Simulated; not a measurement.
# CH3BF2GeO: one molecule under many settings, part 2 of 2

Gaussian basis; the settings change from run to run.

## (7) PBE0/def2-TZVPP

This run has finite nuclei, D4 dispersion.

Contents of in.yaml:

```yaml
crystal:
  periodic: [false, false, false]
  atoms:
    - {symbol: F, position_ang: [-0.472529, 0.288589, 2.530310]}
    - {symbol: B, position_ang: [0.294626, 0.354845, 1.452971]}
    - {symbol: F, position_ang: [1.166597, 1.345539, 1.392179]}
    - {symbol: C, position_ang: [0.117715, -0.651940, 0.300708]}
    - {symbol: O, position_ang: [1.095663, -0.704576, -0.751718]}
    - {symbol: Ge, position_ang: [-0.391989, 0.101501, -1.394154]}
    - {symbol: H, position_ang: [-0.357109, -1.608351, 0.526245]}
    - {symbol: H, position_ang: [-1.166938, -0.754888, -2.387671]}
    - {symbol: H, position_ang: [-0.197534, 1.582980, -1.685969]}
basis:
  gaussian: {orbitals: def2-TZVPP, nuclear_model: gaussian}
hamiltonian: {xc: {name: PBE0}, dispersion: d4}
output: {forces: true}
```

Launch:

```console
> dft run in.yaml --threads 4 --pin off --events-out ev --progress --plain --max-ram 10444MiB
```

Output (excerpt; [...] marks lines left out):

```text
Functional definition: PBE0
  name "PBE0"
  cite "Adamo & Barone, J. Chem. Phys. 110, 6158 (1999) doi:10.1063/1.478522"
  cite "Perdew, Burke & Ernzerhof, Phys. Rev. Lett. 77, 3865 (1996) doi:10.1103/PhysRevLett.77.3865"
  parent pbe
[...]
1390 factors; their error is unknown
[...]
mean field -65750.45411434 eV, -2416.2846214434 hartree, gradient 5.7e-5 eV, S^2 0.000000; 0 other end points of the search recorded, 0 dependent functions left out
[...]
reference -65750.45414721 eV, -2416.2846226514 hartree; 36, 36 occupied and 209, 209 virtual orbitals, 1390 factors
Total energy: -65750.61649135 eV, -2416.2905886885 hartree
Atom 0 at    -0.472529     0.288589     2.530310 Å, force    -0.000965    -0.001781    -0.000731 eV/Å
Atom 1 at     0.294626     0.354845     1.452971 Å, force     0.001483     0.004012    -0.001352 eV/Å
Atom 2 at     1.166597     1.345539     1.392179 Å, force    -0.000217    -0.001582    -0.000669 eV/Å
Atom 3 at     0.117715    -0.651940     0.300708 Å, force    -0.006553    -0.025097     0.006025 eV/Å
Atom 4 at     1.095663    -0.704576    -0.751718 Å, force    -0.001297     0.001391     0.004174 eV/Å
Atom 5 at    -0.391989     0.101501    -1.394154 Å, force    -0.008613    -0.000319    -0.009242 eV/Å
Atom 6 at    -0.357109    -1.608351     0.526245 Å, force     0.009907     0.026630    -0.010448 eV/Å
Atom 7 at    -1.166938    -0.754888    -2.387671 Å, force     0.005089     0.003782     0.008114 eV/Å
Atom 8 at    -0.197534     1.582980    -1.685969 Å, force     0.001166    -0.007036     0.004130 eV/Å
Dipole moment:    -0.476303    -0.016738    -0.438278 e Å
```

Wall time 3.3 s (4 threads of INTEL XEON PLATINUM 8581C at 2.10GHz, shared host); peak memory 0.75 GiB.

Largest force 0.030 eV/Å, dipole 3.11 D.

## (8) r2SCAN50/def2-mTZVP

This run has charge -1, multiplicity 2, D3(BJ) with three-body dispersion, relativity set to scalar.

Edit in.yaml of step 7 so:

```diff
@@ -13,4 +13,6 @@
 basis:
-  gaussian: {orbitals: def2-TZVPP, nuclear_model: gaussian}
-hamiltonian: {xc: {name: PBE0}, dispersion: d4}
+  gaussian: {orbitals: def2-mTZVP}
+total_charge: -1
+magnetization: {spin_polarized: true, initial_magnetization: 1}
+hamiltonian: {xc: {name: r2SCAN50}, dispersion: d3bjatm, pseudopotentials: {relativity: scalar}}
 output: {forces: true}
```

Launched as before.

Output (excerpt; [...] marks lines left out):

```text
Functional definition: r2SCAN50
  name "r2SCAN50"
  cite "Bursch, Neugebauer, Ehlert & Grimme, J. Chem. Phys. 156, 134105 (2022) doi:10.1063/5.0086040"
  cite "Furness, Kaplan, Ning, Perdew & Sun, J. Phys. Chem. Lett. 11, 8208 (2020) doi:10.1021/acs.jpclett.0c02405"
  cite "Furness, Kaplan, Ning, Perdew & Sun, J. Phys. Chem. Lett. 11, 9248 (2020) doi:10.1021/acs.jpclett.0c03077"
  parent r2scan
[...]
1303 factors; integrals over basis functions are off by at most 1.1e-3 eV
[...]
mean field -66231.96361908 eV, -2433.9797693639 hartree, gradient 5.7e-5 eV, S^2 0.760287; 2 other end points of the search recorded, 0 dependent functions left out
[...]
reference -66231.96362818 eV, -2433.9797696984 hartree; 37, 36 occupied and 108, 109 virtual orbitals, 1303 factors
Total energy: -66232.02535736 eV, -2433.9820382036 hartree
Relativity: scalar
Atom 0 at    -0.472529     0.288589     2.530310 Å, force    -0.461650     0.453410     0.628035 eV/Å
Atom 1 at     0.294626     0.354845     1.452971 Å, force     0.318476    -2.383013    -1.732555 eV/Å
Atom 2 at     1.166597     1.345539     1.392179 Å, force     0.129706     0.699789     0.232624 eV/Å
Atom 3 at     0.117715    -0.651940     0.300708 Å, force     1.225269     0.147848     3.008528 eV/Å
Atom 4 at     1.095663    -0.704576    -0.751718 Å, force    -0.299808     0.089788    -0.334598 eV/Å
Atom 5 at    -0.391989     0.101501    -1.394154 Å, force    -2.249097     1.004003    -0.509189 eV/Å
Atom 6 at    -0.357109    -1.608351     0.526245 Å, force     0.044266     0.263729    -0.101301 eV/Å
Atom 7 at    -1.166938    -0.754888    -2.387671 Å, force     0.647416    -0.224602    -0.692242 eV/Å
Atom 8 at    -0.197534     1.582980    -1.685969 Å, force     0.645423    -0.050954    -0.499304 eV/Å
Dipole moment:    -0.213368     0.082245     0.037933 e Å
```

Wall time 7 s (4 threads of INTEL XEON PLATINUM 8581C at 2.10GHz, shared host); peak memory 0.58 GiB.

Largest force 3.252 eV/Å, ⟨S²⟩ 0.760.

## (9) PBE0-DH/x2c-TZVPPall

Set apart from the defaults: multiplicity 3, coordinates scaled by 1.05, the search for lower states set to off.

Contents of in.yaml:

```yaml
crystal:
  periodic: [false, false, false]
  atoms:
    - {symbol: F, position_ang: [-0.496156, 0.303018, 2.656825]}
    - {symbol: B, position_ang: [0.309357, 0.372587, 1.525619]}
    - {symbol: F, position_ang: [1.224927, 1.412816, 1.461787]}
    - {symbol: C, position_ang: [0.123601, -0.684537, 0.315743]}
    - {symbol: O, position_ang: [1.150446, -0.739805, -0.789304]}
    - {symbol: Ge, position_ang: [-0.411589, 0.106576, -1.463862]}
    - {symbol: H, position_ang: [-0.374964, -1.688768, 0.552557]}
    - {symbol: H, position_ang: [-1.225285, -0.792633, -2.507054]}
    - {symbol: H, position_ang: [-0.207411, 1.662129, -1.770268]}
basis:
  gaussian: {orbitals: x2c-TZVPPall}
magnetization: {spin_polarized: true, initial_magnetization: 2}
hamiltonian: {xc: {name: PBE0-DH}}
scf: {lower_state_search: off}
output: {forces: true}
```

Same command.

Output (excerpt; [...] marks lines left out):

```text
Functional definition: PBE0-DH
  name "PBE0-DH"
  cite "Brémond & Adamo, J. Chem. Phys. 135, 024106 (2011) doi:10.1063/1.3604569"
  cite "Perdew, Burke & Ernzerhof, Phys. Rev. Lett. 77, 3865 (1996) doi:10.1103/PhysRevLett.77.3865"
[...]
1563 factors; integrals over basis functions are off by at most 1.1e-3 eV
[...]
mean field -66337.76950481 eV, -2437.8680639467 hartree, gradient 8.4e-6 eV, S^2 2.018068; 0 other end points of the search recorded, 0 dependent functions left out
14 core orbitals not correlated: weight in the atoms' cores, before any rotation towards them, 1.000 or more for the frozen orbitals, at most 0.000 for the correlated occupied ones
reference -66337.76952773 eV, -2437.8680647890 hartree; 23, 21 occupied and 208, 210 virtual orbitals, 1563 factors
second order -41.02941810 eV of doubles, -0.00000000 eV of singles
[...]
Atom 0 at    -0.496156     0.303018     2.656825 Å, force     1.701215     0.100609    -2.567264 eV/Å
Atom 1 at     0.309357     0.372587     1.525619 Å, force     0.293395     0.794479     0.877445 eV/Å
Atom 2 at     1.224927     1.412816     1.461787 Å, force    -2.085471    -2.279448     0.074423 eV/Å
Atom 3 at     0.123601    -0.684537     0.315743 Å, force     4.238972    -2.160142     2.943323 eV/Å
Atom 4 at     1.150446    -0.739805    -0.789304 Å, force    -4.255828     0.773371     2.605650 eV/Å
Atom 5 at    -0.411589     0.106576    -1.463862 Å, force    -2.388318     1.953227    -3.400479 eV/Å
Atom 6 at    -0.374964    -1.688768     0.552557 Å, force     0.702476     1.617313    -0.614774 eV/Å
Atom 7 at    -1.225285    -0.792633    -2.507054 Å, force     1.238991     0.351572     0.194660 eV/Å
Atom 8 at    -0.207411     1.662129    -1.770268 Å, force     0.554567    -1.150982    -0.112985 eV/Å
Dipole moment:    -0.259419    -0.239748    -0.168241 e Å
Checks for a lower state left out: starts, cluster_reference, orbital_swaps, neighbouring_geometries, increment
```

Wall time 25 s (4 threads of INTEL XEON PLATINUM 8581C at 2.10GHz, shared host); peak memory 1.3 GiB.

Largest force 5.594 eV/Å, dipole 1.88 D, ⟨S²⟩ 2.018.

## (10) wPBEh/6-31G*

Set apart from the defaults: unrestricted orbitals.

Contents of in.yaml:

```yaml
crystal:
  periodic: [false, false, false]
  atoms:
    - {symbol: F, position_ang: [-0.472529, 0.288589, 2.530310]}
    - {symbol: B, position_ang: [0.294626, 0.354845, 1.452971]}
    - {symbol: F, position_ang: [1.166597, 1.345539, 1.392179]}
    - {symbol: C, position_ang: [0.117715, -0.651940, 0.300708]}
    - {symbol: O, position_ang: [1.095663, -0.704576, -0.751718]}
    - {symbol: Ge, position_ang: [-0.391989, 0.101501, -1.394154]}
    - {symbol: H, position_ang: [-0.357109, -1.608351, 0.526245]}
    - {symbol: H, position_ang: [-1.166938, -0.754888, -2.387671]}
    - {symbol: H, position_ang: [-0.197534, 1.582980, -1.685969]}
basis:
  gaussian: {orbitals: "6-31G*"}
magnetization: {spin_polarized: true, initial_magnetization: 0}
hamiltonian: {xc: {name: wPBEh}}
```

Launched as before.

Output (excerpt; [...] marks lines left out):

```text
Functional definition: wPBEh
  name "wPBEh"
  cite "Heyd, Scuseria & Ernzerhof, J. Chem. Phys. 118, 8207 (2003) doi:10.1063/1.1564060"
  cite "Krukau, Vydrov, Izmaylov & Scuseria, J. Chem. Phys. 125, 224106 (2006) doi:10.1063/1.2404663"
  cite "Heyd & Scuseria, J. Chem. Phys. 120, 7274 (2004) doi:10.1063/1.1668634"
  cite "Ernzerhof & Perdew, J. Chem. Phys. 109, 3313 (1998) doi:10.1063/1.476928"
  cite "Perdew, Burke & Ernzerhof, Phys. Rev. Lett. 77, 3865 (1996) doi:10.1103/PhysRevLett.77.3865"
  parent pbe
[...]
1066 factors; integrals over basis functions are off by at most 9.5e-4 eV
101 factors; integrals over basis functions are off by at most 3.0e-7 eV
[...]
mean field -65739.42447408 eV, -2415.8792896401 hartree, gradient 4.1e-5 eV, S^2 0.000000; 0 other end points of the search recorded, 0 dependent functions left out
reference -65739.42451027 eV, -2415.8792909702 hartree; 36, 36 occupied and 80, 80 virtual orbitals, 1066 factors
Total energy: -65739.42451027 eV, -2415.8792909702 hartree
```

Wall time 2.1 s (4 threads of INTEL XEON PLATINUM 8581C at 2.10GHz, shared host); peak memory 0.42 GiB.

⟨S²⟩ 0.000.

## (11) All runs side by side

| level | charge | multiplicity | geometry | functions | energy (eV) | time |
| --- | --- | --- | --- | --- | --- | --- |
| RPBE/x2c-TZVPPall | 0 | 1 | scaled | 245 | -66362.851 | 2.1 s |
| RPBE/def2-SVPD | 0 | 1 | relaxed | 171 | -65746.334 | 6 s |
| BLYP/aug-pcseg-2 | -1 | 2 | relaxed | 358 | -65768.974 | 33 s |
| B97M-V/aug-cc-pVDZ | 0 | 1 | shaken | 178 | -65747.888 | 4.7 s |
| HF/cc-pVDZ | 0 | 1 | relaxed | 112 | -65673.615 | 0.95 s |
| PBE0/def2-TZVPP | 0 | 1 | relaxed | 245 | -65750.616 | 3.3 s |
| r2SCAN50/def2-mTZVP | -1 | 2 | relaxed | 145 | -66232.025 | 7 s |
| PBE0-DH/x2c-TZVPPall | 0 | 3 | scaled | 245 | -66342.898 | 25 s |
| wPBEh/6-31G* | 0 | 1 | relaxed | 116 | -65739.425 | 2.1 s |

## (12) Summary of results

This closing draws on all 2 parts.

| quantity | value |
| --- | --- |
| runs | 9 |
| quickest | HF/cc-pVDZ, 0.95 s |
| slowest | BLYP/aug-pcseg-2, 33 s |
| spread of total energies, same state and geometry | 77.0 eV |
| dipole, same state and geometry | 2.97 to 3.58 D |

What this shows: BLYP/aug-pcseg-2 took 34 times as long as HF/cc-pVDZ. The jobs differ in tasks and options as well as level. The totals spread over 77 eV; they can't be compared across methods or bases. At the PBE0-D4/def2-TZVP geometry and in the same state, runs without warnings or point charges leave forces up to 1.31 eV/Å (RPBE/def2-SVPD), against 8.7 eV/Å where the atoms were moved. At that geometry and state the dipole changes by 21 % between the lowest and highest value.

Hardware for the timed runs behind this: 4 threads of Intel Xeon Platinum 8581C. The machines were shared, and the program was a development build.
